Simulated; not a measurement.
# Pb: stress in a strained cell

Aim: deform Pb (equal xx and yy strain of -3 %) and compute stress, forces and field gradients with LAPW, PAW and all-electron datasets made for the crystal.

Program: an electronic-structure code. Level of theory: DFT LDA, scalar-relativistic. These are calculated values, not measurements.

## 1. Starting point

It takes space group Fd-3m (No. 227, cubic). The conventional cell has a = 6.878 Å, b = 6.878 Å, c = 6.878 Å, α = 90.00°, β = 90.00°, γ = 90.00°. Around Pb (site symmetry -43m) lie 4 Pb at 2.98 Å.

Coordinates:

```
Pb
1.0
     0.00000    3.43900    3.43900
     3.43900    0.00000    3.43900
     3.43900    3.43900    0.00000
Pb
2
Direct
  0.00000 0.00000 0.00000
  0.25000 0.25000 0.25000
```

Atoms are numbered in the order of the input: Pb1, Pb2.

## 2. The deformed structure

Space group Fd-3m before, I4_1/amd after.

## 3. All-electron LAPW

Input file input.yaml:

```yaml
crystal:
  lattice:
    - [0.0, 3.3358300538, 3.4390000555]
    - [3.3358300538, 0.0, 3.4390000555]
    - [3.3358300538, 3.3358300538, 0.0]
  atoms:
    - { symbol: Pb, position: [0.0, 0.0, 0.0] }
    - { symbol: Pb, position: [0.25, 0.25, 0.25] }
kpoints:
  mp_grid: { grid: [8, 8, 8] }
  band_path:
    path:
      - [0.0, 0.0, 0.0]
      - [0.0, 0.5, 0.5]
      - [0.25, 0.75, 0.5]
      - [0.0, 0.5, 0.0]
      - [0.0, 0.0, 0.0]
      - [0.5, 0.5, 0.0]
      - [0.3676125, 0.6323875, 0.0]
      - [-0.3676125, 0.3676125, 0.0]
      - [0.0, 0.0, 0.0]
    npoints: 5
scf:
  occupations: { method: fermi_dirac, width: 0.05 }
hamiltonian:
  xc: lda
  pseudopotentials: { kind: all_electron, lapw: { basis_error: 0.00025 } }
output:
  forces: true
  stress: true
  eigenvalues: true
```

Command:

```sh
$ dft run input.yaml --threads 1 --pin off --max-ram 3072MiB --backend cpu --events-out ev --progress --plain --runs-dir out
```

Output (excerpt; [...] marks lines left out):

```text
LAPW: plane waves up to 8.569 Å⁻¹, error target 2.5e-4 eV per atom; small_component_spin mean_spin; Pb in spheres of 1.460 Å, 46 of its electrons in bands, Dirac shells []
[...]
Pseudopotentials: kind: all_electron
Pseudopotential: Pb, LAPW, valence charge 46, Koelling and Harmon's equation, gaussian nucleus
Functional definition: SPW92
[...]
Crystal: 2 atoms, lattice volume = 76.537 Å³
Basis set: ecut = 279.72873787344946 eV, 821 PW (Γ), exchange–correlation at level 2
Bands: 56, of which v1, the nominal top of the filled ones, is band 46 counted from 1 (45 counted from 0)
Symmetry: 16 space group operations
Space group: I41/amd (ITA 141), of the structure as read, at distance tolerance 4.2e-5 Å
k-points: 59 of 512
[...]
SCF iter   1: F=—  HF=-1135524.959577 eV  |F-HF|=—  |Δ(HF+E_count)|=         —  Δρ=1.21e-2  dr2=1.57e-1  ethr=1.70e-4  ⟨swp⟩=2.9  Hψ=19488  notcnv=0
[...]
the basis was enlarged: its passes take 218.5 KiB over the memory plan, 1 of 1 planned eigensolver slots
[...]
SCF iter   7: F=-1135524.892221 eV  HF=-1135524.892221 eV  |F-HF|=1.40e-9  |Δ(HF+E_count)|=   1.70e-8  Δρ=1.00e-6  dr2=7.42e-10  ethr=5.18e-11  ⟨swp⟩=3.0  Hψ=9498  notcnv=0
[...]
NSCF: frozen V_eff on 41 k-points
SCF converged after 7 iterations
Free energy (F): -1135524.892221 eV
[...]
E sigma→0 (E₀):  -1135524.890659 eV
Entropy (-TS):   -0.003124 eV (-1.562 meV/atom)
Fermi energy:    11.209425 eV
[...]
--- Forces (eV/Å), atoms counted from 1 ---
  atom   1  Pb     0.00000000     0.00000000     0.00000000
  atom   2  Pb    -0.00000000     0.00000000     0.00000000
[...]
--- Stress (GPa, compression-positive) ---
        1.493803       0.000000       0.000000
        0.000000       1.493803       0.000000
        0.000000       0.000000       1.179543
  P = ⅓ Tr σ = 1.3891 GPa (13.891 kbar)
--- Band table (eV; the first three rows and the last of 59) ---
[...]
```

Wall time 68 s (1 thread of Arm Neoverse V1, shared host); peak memory 0.54 GiB.

Read from it: pressure 1.39 GPa; no gap.

## 4. PAW on the default files

Input file input.yaml:

```yaml
crystal:
  lattice:
    - [0.0, 3.3358300538, 3.4390000555]
    - [3.3358300538, 0.0, 3.4390000555]
    - [3.3358300538, 3.3358300538, 0.0]
  atoms:
    - { symbol: Pb, position: [0.0, 0.0, 0.0] }
    - { symbol: Pb, position: [0.25, 0.25, 0.25] }
kpoints:
  mp_grid: { grid: [8, 8, 8] }
scf:
  occupations: { method: fermi_dirac, width: 0.05 }
hamiltonian:
  xc: lda
  pseudopotentials: { kind: paw }
output:
  forces: true
  stress: true
  eigenvalues: true
  efg: { contact_densities: true }
```

Command:

```sh
$ dft run input.yaml --threads 1 --pin off --max-ram 3072MiB --backend cpu --events-out ev --progress --plain --runs-dir out
```

Output (excerpt; [...] marks lines left out):

```text
Pb: output.efg is read without spin–orbit coupling, which moves field gradients at and beside such atoms by some per cent and up to a factor of two; PAW files take it under magnetization.noncollinear and magnetization.spin_orbit
[...]
Pseudopotentials: kind: paw
Pseudopotential: Pb, paw, valence charge 14, recommended cutoff 420 eV (normal)
Functional definition: SPW92
[...]
Crystal: 2 atoms, lattice volume = 76.537 Å³
Basis set: ecut = 420 eV, 1483 PW (Γ)
Bands: 18, of which v1, the nominal top of the filled ones, is band 14 counted from 1 (13 counted from 0)
Symmetry: 16 space group operations
Space group: I41/amd (ITA 141), of the structure as read, at distance tolerance 4.2e-5 Å
k-points: 59 of 512
[...]
SCF iter   1: F=—  HF=-23204.079071 eV  |F-HF|=—  |Δ(HF+E_count)|=         —  Δρ=4.22e-3  dr2=9.46e-3  ethr=1.77e-3  ⟨swp⟩=6.2  Hψ=5662  notcnv=0
[...]
  atom   1  Pb    -0.00000000     0.00000000     0.00000000
  atom   2  Pb    -0.00000000     0.00000000     0.00000000
[...]
--- Stress (GPa, compression-positive) ---
        1.487836       0.000000       0.000000
        0.000000       1.487836       0.000000
        0.000000       0.000000       1.173562
  P = ⅓ Tr σ = 1.3831 GPa (13.831 kbar)
--- PAW observables at the nuclei: V_zz in 10²¹ V/m², potentials from the cell's mean, atoms counted from 1 ---
  atom   1  Pb V_zz =    -2.550551   η = 0.0000   by run symmetry: allowed
            electrostatic potential = -17477.755244 V   contact ρ = 16468849.652992 e/Å³
  atom   2  Pb V_zz =    -2.550551   η = 0.0000   by run symmetry: allowed
            electrostatic potential = -17477.755244 V   contact ρ = 16468849.652992 e/Å³
--- Band table (eV; the first three rows and the last of 59) ---
  k-point 0: bands = ["-9.8098", "-9.8098", "-9.7881", "-9.7183", "-9.7058", "-9.2267", "-9.2009", "-9.2009", "-9.1769", "-9.1632", "-4.1080", "3.7504", "7.7410", "7.9504", "7.9504", "9.8559", "9.8559", "9.9899"]
[...]
```

Run time: 6.7 s. Hardware: 1 thread of Arm Neoverse V1, shared host; peak memory 0.4 GiB.

Read from it: pressure 1.38 GPa; no gap; Vzz Pb1 -2.55 (η = 0.00) (10²¹ V/m²).

## 5. All-electron PAW on datasets made for the crystal

Changes to input.yaml since step 4:

```diff
@@ -14,3 +14,3 @@
   xc: lda
-  pseudopotentials: { kind: paw }
+  pseudopotentials: { kind: all_electron, datasets: crystal }
 output:
```

Command:

```sh
$ dft run input.yaml --threads 1 --pin off --max-ram 3072MiB --backend cpu --events-out ev --progress --plain --runs-dir out
```

Output (excerpt; [...] marks lines left out):

```text
[...]
band count auto-derived: 19 (N_el = 28.0; filled up to band 14; 18 by the electrons, moments and atoms)
Pb: output.efg is read without spin–orbit coupling, which moves field gradients at and beside such atoms by some per cent and up to a factor of two; PAW files take it under magnetization.noncollinear and magnetization.spin_orbit
[...]
Pseudopotentials: kind: all_electron
Pseudopotential: Pb, paw, valence charge 14, recommended cutoff 240 eV (normal), Koelling and Harmon's equation, gaussian nucleus
Functional definition: SPW92
[...]
Crystal: 2 atoms, lattice volume = 76.537 Å³
Basis set: ecut = 240 eV, 625 PW (Γ)
Bands: 19, of which v1, the nominal top of the filled ones, is band 14 counted from 1 (13 counted from 0)
Symmetry: 16 space group operations
Space group: I41/amd (ITA 141), of the structure as read, at distance tolerance 4.2e-5 Å
k-points: 59 of 512
[...]
  atom   1  Pb    -0.00000000     0.00000000     0.00000000
  atom   2  Pb     0.00000000     0.00000000     0.00000000
[...]
--- Stress (GPa, compression-positive) ---
        1.494001       0.000000       0.000000
        0.000000       1.494001       0.000000
        0.000000       0.000000       1.179810
  P = ⅓ Tr σ = 1.3893 GPa (13.893 kbar)
--- PAW observables at the nuclei: V_zz in 10²¹ V/m², potentials from the cell's mean, atoms counted from 1 ---
  atom   1  Pb V_zz =    -2.551805   η = 0.0000   by run symmetry: allowed
            electrostatic potential = -17471.001952 V   contact ρ = 16457071.222651 e/Å³
  atom   2  Pb V_zz =    -2.551805   η = 0.0000   by run symmetry: allowed
            electrostatic potential = -17471.001952 V   contact ρ = 16457071.222651 e/Å³
--- Band table (eV; the first three rows and the last of 59) ---
  k-point 0: bands = ["-6.0798", "-6.0798", "-6.0577", "-5.9882", "-5.9753", "-5.4961", "-5.4705", "-5.4705", "-5.4460", "-5.4328", "-0.3780", "7.4852", "11.4709", "11.6804", "11.6804", "13.5862", "13.5862"]
[...]
```

It took 10 s on 1 thread of Arm Neoverse V1, shared host; peak memory 0.42 GiB.

Result: pressure 1.39 GPa; no gap; Vzz Pb1 -2.55 (η = 0.00) (10²¹ V/m²).

## 6. Stress and forces compared

Stress (GPa, compression positive):

| method | xx | yy | zz | yz | xz | xy |
| --- | --- | --- | --- | --- | --- | --- |
| LAPW | 1.49 | 1.49 | 1.18 | 0.00 | 0.00 | 0.00 |
| PAW | 1.49 | 1.49 | 1.17 | 0.00 | 0.00 | 0.00 |
| crystal datasets | 1.49 | 1.49 | 1.18 | 0.00 | 0.00 | 0.00 |

```
          method  pressure (GPa)  Vzz Pb1 (10²¹ V/m²)  SCF cycles, all passes
            LAPW            1.39                    –                       7
             PAW            1.38                -2.55                       6
crystal datasets            1.39                -2.55                       9
```

## 7. Outcome

| quantity | value |
| --- | --- |
| pressure | LAPW 1.39, PAW 1.38, crystal datasets 1.39 GPa |
| largest shear or deviatoric stress (LAPW) | 0.21 GPa |

The largest part of the stress beyond the pressure is 0.21 GPa in size, in the zz component; the atoms are carried along and not relaxed. No run of the undeformed cell stands beside it, so the pressure holds what the given cell had before the change. PAW: stress within 0.01 GPa of LAPW. Crystal datasets: stress within 0.01 GPa of LAPW. Spin-orbit coupling is left out, though the cell holds Pb; in elements this heavy it can shift bands and gaps by tenths of an eV.
